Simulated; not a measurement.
# CuCO (doublet): PBE, r2SCAN, PBE0, B3LYP, wB97M-V, B2PLYP, RPA-PBE over vertical spin and charge gaps, def2-SVP

How well do these functionals follow the top wave-function level for CuCO (doublet) over vertical spin and charge gaps?

The runs use an electronic-structure code, Gaussian basis; def2-SVP, all electrons in the functionals, frozen cores in the correlation of double hybrids and RPA.

Plan: PBE, r2SCAN, PBE0, B3LYP, wB97M-V, B2PLYP, RPA-PBE, at charge 0, doublet; charge 0, quartet; charge 1, singlet; charge 1, triplet.

13 further runs of the same task are left out: 9 for a known fault of the program, 4 set aside as unsound or not needed.

## 1. The geometry

The geometry is a PBE0/def2-TZVP stationary point (not a proven minimum).

3 atoms, charge 0, spin multiplicity 2.

Atoms are counted from 1 here; the program's logs count them from 0.

Bond lengths: Cu1–C2 1.922 Å, C2–O3 1.125 Å. Angles: Cu1–C2–O3 180.0°.

No dispersion term is added; wB97M-V holds VV10 nonlocal correlation. B3LYP takes the VWN-RPA correlation.

The geometry shown and the zero of energy belong to the point charge 0, doublet. The yardstick, UCCSD(T), and other wave-function levels (R restricted, U unrestricted, valence and pair active spaces) come from earlier runs.

## 2. PBE, charge 0, doublet

Contents of in.yaml:

```yaml
crystal:
  periodic: [false, false, false]
  atoms:
    - {symbol: Cu, position_ang: [0.000000, 0.000000, 1.656000]}
    - {symbol: C, position_ang: [0.000000, 0.000000, -0.265600]}
    - {symbol: O, position_ang: [0.000000, 0.000000, -1.390400]}
basis:
  gaussian: {orbitals: def2-SVP}
magnetization: {spin_polarized: true, initial_magnetization: 1}
hamiltonian: {xc: {name: PBE}}
output: {orbitals: {seedname: orbitals}}
```

The run is started by

```
$ dft run in.yaml --threads 1 --pin off --events-out ev --progress --plain --max-ram 3968MiB --backend cpu
```

The log of the run, cut to the lines that bear on the results:

```text
Functional definition: PBE
  name "PBE"
  cite "Perdew, Burke & Ernzerhof, Phys. Rev. Lett. 77, 3865 (1996) doi:10.1103/PhysRevLett.77.3865"
  parent pbe
[...]
685 factors; their error is unknown
[...]
mean field -47704.56030465 eV, -1753.1102558837 hartree, gradient 3.3e-5 eV, S^2 0.751322; 5 other end points of the search recorded, 0 dependent functions left out
reference -47704.56035623 eV, -1753.1102577792 hartree; 22, 21 occupied and 37, 38 virtual orbitals, 685 factors
Total energy: -47704.56035623 eV, -1753.1102577792 hartree
```

It took 3.9 s on 1 thread of AMD EPYC 7R13, shared host.

From the report: ⟨S²⟩ of the determinant 0.751 (pure doublet: 0.75).

## 3. PBE, charge 0, quartet

Changes to in.yaml since step 2:

```diff
@@ -8,3 +8,3 @@
   gaussian: {orbitals: def2-SVP}
-magnetization: {spin_polarized: true, initial_magnetization: 1}
+magnetization: {spin_polarized: true, initial_magnetization: 3}
 hamiltonian: {xc: {name: PBE}}
```

Launched as before.

The log of the run, cut to the lines that bear on the results:

```text
Functional definition: PBE
  name "PBE"
  cite "Perdew, Burke & Ernzerhof, Phys. Rev. Lett. 77, 3865 (1996) doi:10.1103/PhysRevLett.77.3865"
  parent pbe
[...]
685 factors; their error is unknown
[...]
mean field -47700.40616673 eV, -1752.9575941308 hartree, gradient 4.2e-5 eV, S^2 3.752092; 12 other end points of the search recorded, 0 dependent functions left out
reference -47700.40621437 eV, -1752.9575958815 hartree; 23, 20 occupied and 36, 39 virtual orbitals, 685 factors
Total energy: -47700.40621437 eV, -1752.9575958815 hartree
```

Wall time 15 s (1 thread of AMD EPYC 7R13, shared host).

From the report: ⟨S²⟩ of the determinant 3.752 (pure quartet: 3.75).

From charge 0, doublet: +400.8 kJ/mol.

## 4. PBE, charge 1, singlet

Changes to in.yaml since step 3:

```diff
@@ -8,3 +8,3 @@
   gaussian: {orbitals: def2-SVP}
-magnetization: {spin_polarized: true, initial_magnetization: 3}
+total_charge: 1
 hamiltonian: {xc: {name: PBE}}
```

Same command.

The log of the run, cut to the lines that bear on the results:

```text
Functional definition: PBE
  name "PBE"
  cite "Perdew, Burke & Ernzerhof, Phys. Rev. Lett. 77, 3865 (1996) doi:10.1103/PhysRevLett.77.3865"
  parent pbe
[...]
685 factors; their error is unknown
[...]
mean field -47698.16647592 eV, -1752.8752870116 hartree, gradient 2.2e-5 eV, S^2 0.000000; 0 other end points of the search recorded, 0 dependent functions left out
reference -47698.16652986 eV, -1752.8752889939 hartree; 21, 21 occupied and 38, 38 virtual orbitals, 685 factors
Total energy: -47698.16652986 eV, -1752.8752889939 hartree
```

It took 0.84 s on 1 thread of AMD EPYC 7R13, shared host.

From charge 0, doublet: +616.9 kJ/mol.

## 5. PBE, charge 1, triplet

Changes to in.yaml since step 4:

```diff
@@ -9,2 +9,3 @@
 total_charge: 1
+magnetization: {spin_polarized: true, initial_magnetization: 2}
 hamiltonian: {xc: {name: PBE}}
```

The command is unchanged.

The log of the run, cut to the lines that bear on the results:

```text
Functional definition: PBE
  name "PBE"
  cite "Perdew, Burke & Ernzerhof, Phys. Rev. Lett. 77, 3865 (1996) doi:10.1103/PhysRevLett.77.3865"
  parent pbe
[...]
685 factors; their error is unknown
[...]
mean field -47693.86092801 eV, -1752.7170610441 hartree, gradient 4.5e-6 eV, S^2 2.001336; 8 other end points of the search recorded, 0 dependent functions left out
reference -47693.86099940 eV, -1752.7170636678 hartree; 22, 20 occupied and 37, 39 virtual orbitals, 685 factors
Total energy: -47693.86099940 eV, -1752.7170636678 hartree
```

Run time: 9 s. Hardware: 1 thread of AMD EPYC 7R13, shared host.

From the report: ⟨S²⟩ of the determinant 2.001 (pure triplet: 2.00).

From charge 0, doublet: +1032.3 kJ/mol.

## 6. r2SCAN, charge 0, doublet

Contents of in.yaml:

```yaml
crystal:
  periodic: [false, false, false]
  atoms:
    - {symbol: Cu, position_ang: [0.000000, 0.000000, 1.656000]}
    - {symbol: C, position_ang: [0.000000, 0.000000, -0.265600]}
    - {symbol: O, position_ang: [0.000000, 0.000000, -1.390400]}
basis:
  gaussian: {orbitals: def2-SVP}
magnetization: {spin_polarized: true, initial_magnetization: 1}
hamiltonian: {xc: {name: r2SCAN}}
output: {forces: true}
```

The command is unchanged.

The log of the run:

```text
Functional definition: r2SCAN
  name "r2SCAN"
  cite "Furness, Kaplan, Ning, Perdew & Sun, J. Phys. Chem. Lett. 11, 8208 (2020) doi:10.1021/acs.jpclett.0c02405"
  cite "Furness, Kaplan, Ning, Perdew & Sun, J. Phys. Chem. Lett. 11, 9248 (2020) doi:10.1021/acs.jpclett.0c03077"
  parent r2scan
  parameter k0 = 0.174
  parameter k1 = 0.065
  parameter a1 = 4.9479
  exchange = r2scan_x(k0 = k0, k1 = k1, a1 = a1)
  correlation = r2scan_c
685 factors; their error is unknown
mean field evaluation 1: about -47705.8196 eV, gradient 3.7e1 eV
mean field evaluation 2: about -47679.0084 eV, gradient 1.0e2 eV
mean field evaluation 4: about -47712.0230 eV, gradient 1.4e1 eV
mean field evaluation 8: about -47712.6187 eV, gradient 2.2e-1 eV
mean field evaluation 16: about -47712.5982 eV, gradient 2.4e-4 eV
mean field evaluation 32: about -47711.0611 eV, gradient 4.1e-1 eV
mean field -47712.59817366 eV, -1753.4056421214 hartree, gradient 3.2e-5 eV, S^2 0.753086; 5 other end points of the search recorded, 0 dependent functions left out
the calculation of the forces begins
reference -47712.59819939 eV, -1753.4056430669 hartree; 22, 21 occupied and 37, 38 virtual orbitals, 685 factors
Total energy: -47712.59819939 eV, -1753.4056430669 hartree
Atom 0 at     0.000000     0.000000     1.656000 Å, force     0.000000     0.000000    -0.613253 eV/Å
Atom 1 at     0.000000     0.000000    -0.265600 Å, force    -0.000000    -0.000000     2.518219 eV/Å
Atom 2 at     0.000000     0.000000    -1.390400 Å, force     0.000000     0.000000    -1.904966 eV/Å
Dipole moment:    -0.000000    -0.000000    -0.306062 e Å
```

It took 9 s on 1 thread of AMD EPYC 7R13, shared host.

From the report: ⟨S²⟩ of the determinant 0.753 (pure doublet: 0.75).

## 7. r2SCAN, charge 0, quartet

Changes to in.yaml since step 6:

```diff
@@ -8,4 +8,3 @@
   gaussian: {orbitals: def2-SVP}
-magnetization: {spin_polarized: true, initial_magnetization: 1}
+magnetization: {spin_polarized: true, initial_magnetization: 3}
 hamiltonian: {xc: {name: r2SCAN}}
-output: {forces: true}
```

Same command.

The log of the run, cut to the lines that bear on the results:

```text
Functional definition: r2SCAN
  name "r2SCAN"
  cite "Furness, Kaplan, Ning, Perdew & Sun, J. Phys. Chem. Lett. 11, 8208 (2020) doi:10.1021/acs.jpclett.0c02405"
  cite "Furness, Kaplan, Ning, Perdew & Sun, J. Phys. Chem. Lett. 11, 9248 (2020) doi:10.1021/acs.jpclett.0c03077"
  parent r2scan
[...]
685 factors; their error is unknown
[...]
mean field -47708.83731023 eV, -1753.2674329397 hartree, gradient 2.8e-5 eV, S^2 3.753759; 12 other end points of the search recorded, 0 dependent functions left out
reference -47708.83732937 eV, -1753.2674336430 hartree; 23, 20 occupied and 36, 39 virtual orbitals, 685 factors
Total energy: -47708.83732937 eV, -1753.2674336430 hartree
```

Wall time 20 s (1 thread of AMD EPYC 7R13, shared host).

From the report: ⟨S²⟩ of the determinant 3.754 (pure quartet: 3.75).

From charge 0, doublet: +362.9 kJ/mol.

## 8. r2SCAN, charge 1, singlet

Changes to in.yaml since step 7:

```diff
@@ -8,3 +8,4 @@
   gaussian: {orbitals: def2-SVP}
-magnetization: {spin_polarized: true, initial_magnetization: 3}
+total_charge: 1
 hamiltonian: {xc: {name: r2SCAN}}
+output: {forces: true}
```

Same command.

The log of the run, cut to the lines that bear on the results:

```text
Functional definition: r2SCAN
  name "r2SCAN"
  cite "Furness, Kaplan, Ning, Perdew & Sun, J. Phys. Chem. Lett. 11, 8208 (2020) doi:10.1021/acs.jpclett.0c02405"
  cite "Furness, Kaplan, Ning, Perdew & Sun, J. Phys. Chem. Lett. 11, 9248 (2020) doi:10.1021/acs.jpclett.0c03077"
  parent r2scan
[...]
685 factors; their error is unknown
[...]
reference -47706.20080779 eV, -1753.1705432621 hartree; 21, 21 occupied and 38, 38 virtual orbitals, 685 factors
Total energy: -47706.20080779 eV, -1753.1705432621 hartree
Atom 0 at     0.000000     0.000000     1.656000 Å, force     0.000000     0.000000    -0.693496 eV/Å
Atom 1 at     0.000000     0.000000    -0.265600 Å, force    -0.000000    -0.000000     0.657427 eV/Å
Atom 2 at     0.000000     0.000000    -1.390400 Å, force     0.000000     0.000000     0.036070 eV/Å
Dipole moment:    -0.000000    -0.000000     0.595028 e Å
```

It took 1.8 s on 1 thread of AMD EPYC 7R13, shared host.

From charge 0, doublet: +617.3 kJ/mol.

## 9. r2SCAN, charge 1, triplet

Changes to in.yaml since step 8:

```diff
@@ -9,3 +9,3 @@
 total_charge: 1
+magnetization: {spin_polarized: true, initial_magnetization: 2}
 hamiltonian: {xc: {name: r2SCAN}}
-output: {forces: true}
```

The command is unchanged.

The log of the run, cut to the lines that bear on the results:

```text
Functional definition: r2SCAN
  name "r2SCAN"
  cite "Furness, Kaplan, Ning, Perdew & Sun, J. Phys. Chem. Lett. 11, 8208 (2020) doi:10.1021/acs.jpclett.0c02405"
  cite "Furness, Kaplan, Ning, Perdew & Sun, J. Phys. Chem. Lett. 11, 9248 (2020) doi:10.1021/acs.jpclett.0c03077"
  parent r2scan
[...]
685 factors; their error is unknown
[...]
mean field -47702.17522111 eV, -1753.0226056800 hartree, gradient 1.2e-5 eV, S^2 2.002494; 11 other end points of the search recorded, 0 dependent functions left out
reference -47702.17526493 eV, -1753.0226072906 hartree; 22, 20 occupied and 37, 39 virtual orbitals, 685 factors
Total energy: -47702.17526493 eV, -1753.0226072906 hartree
```

Wall time 19 s (1 thread of AMD EPYC 7R13, shared host).

From the report: ⟨S²⟩ of the determinant 2.002 (pure triplet: 2.00).

From charge 0, doublet: +1005.7 kJ/mol.

## 10. PBE0, charge 0, doublet

Changes to in.yaml since step 9:

```diff
@@ -8,4 +8,4 @@
   gaussian: {orbitals: def2-SVP}
-total_charge: 1
-magnetization: {spin_polarized: true, initial_magnetization: 2}
-hamiltonian: {xc: {name: r2SCAN}}
+magnetization: {spin_polarized: true, initial_magnetization: 1}
+hamiltonian: {xc: {name: PBE0}}
+output: {forces: true, orbitals: {seedname: orbitals}}
```

Same command.

The log of the run:

```text
Functional definition: PBE0
  name "PBE0"
  cite "Adamo & Barone, J. Chem. Phys. 110, 6158 (1999) doi:10.1063/1.478522"
  cite "Perdew, Burke & Ernzerhof, Phys. Rev. Lett. 77, 3865 (1996) doi:10.1103/PhysRevLett.77.3865"
  parent pbe
  parameter a = 0.25
  parameter kappa = 0.804
  parameter beta = 0.06672455060314922
  exchange = (1 - a)*pbe_x(kappa = kappa, mu = beta*pi^2/3) + a*exact_x
  correlation = pbe_c(beta = beta)
620 factors; integrals over basis functions are off by at most 9.1e-4 eV
mean field evaluation 1: about -47700.3474 eV, gradient 3.4e1 eV
mean field evaluation 2: about -47523.6656 eV, gradient 2.4e2 eV
mean field evaluation 4: about -47703.4850 eV, gradient 1.5e1 eV
mean field evaluation 8: about -47704.3501 eV, gradient 5.0e-1 eV
mean field evaluation 16: about -47704.3513 eV, gradient 1.5e-4 eV
mean field -47704.35128305 eV, -1753.1025744815 hartree, gradient 3.4e-5 eV, S^2 0.751551; 1 other end points of the search recorded, 0 dependent functions left out
the calculation of the forces begins
reference -47704.35132065 eV, -1753.1025758632 hartree; 22, 21 occupied and 37, 38 virtual orbitals, 620 factors
Total energy: -47704.35132065 eV, -1753.1025758632 hartree
Atom 0 at     0.000000     0.000000     1.656000 Å, force     0.000000    -0.000000    -0.018058 eV/Å
Atom 1 at     0.000000     0.000000    -0.265600 Å, force    -0.000000     0.000000     0.787667 eV/Å
Atom 2 at     0.000000     0.000000    -1.390400 Å, force     0.000000    -0.000000    -0.769609 eV/Å
Dipole moment:    -0.000000    -0.000000    -0.396975 e Å
```

Run time: 2.5 s. Hardware: 1 thread of AMD EPYC 7R13, shared host.

From the report: ⟨S²⟩ of the determinant 0.752 (pure doublet: 0.75).

## 11. PBE0, charge 0, quartet

Changes to in.yaml since step 10:

```diff
@@ -8,4 +8,4 @@
   gaussian: {orbitals: def2-SVP}
-magnetization: {spin_polarized: true, initial_magnetization: 1}
+magnetization: {spin_polarized: true, initial_magnetization: 3}
 hamiltonian: {xc: {name: PBE0}}
-output: {forces: true, orbitals: {seedname: orbitals}}
+output: {orbitals: {seedname: orbitals}}
```

Launched as before.

The log of the run, cut to the lines that bear on the results:

```text
Functional definition: PBE0
  name "PBE0"
  cite "Adamo & Barone, J. Chem. Phys. 110, 6158 (1999) doi:10.1063/1.478522"
  cite "Perdew, Burke & Ernzerhof, Phys. Rev. Lett. 77, 3865 (1996) doi:10.1103/PhysRevLett.77.3865"
  parent pbe
[...]
620 factors; integrals over basis functions are off by at most 9.1e-4 eV
[...]
mean field -47700.69890735 eV, -1752.9683521501 hartree, gradient 1.7e-5 eV, S^2 3.753009; 4 other end points of the search recorded, 0 dependent functions left out
reference -47700.69894212 eV, -1752.9683534278 hartree; 23, 20 occupied and 36, 39 virtual orbitals, 620 factors
Total energy: -47700.69894212 eV, -1752.9683534278 hartree
```

It took 3.8 s on 1 thread of AMD EPYC 7R13, shared host.

From the report: ⟨S²⟩ of the determinant 3.753 (pure quartet: 3.75).

From charge 0, doublet: +352.4 kJ/mol.

(Part 1 of 3 ends here.)
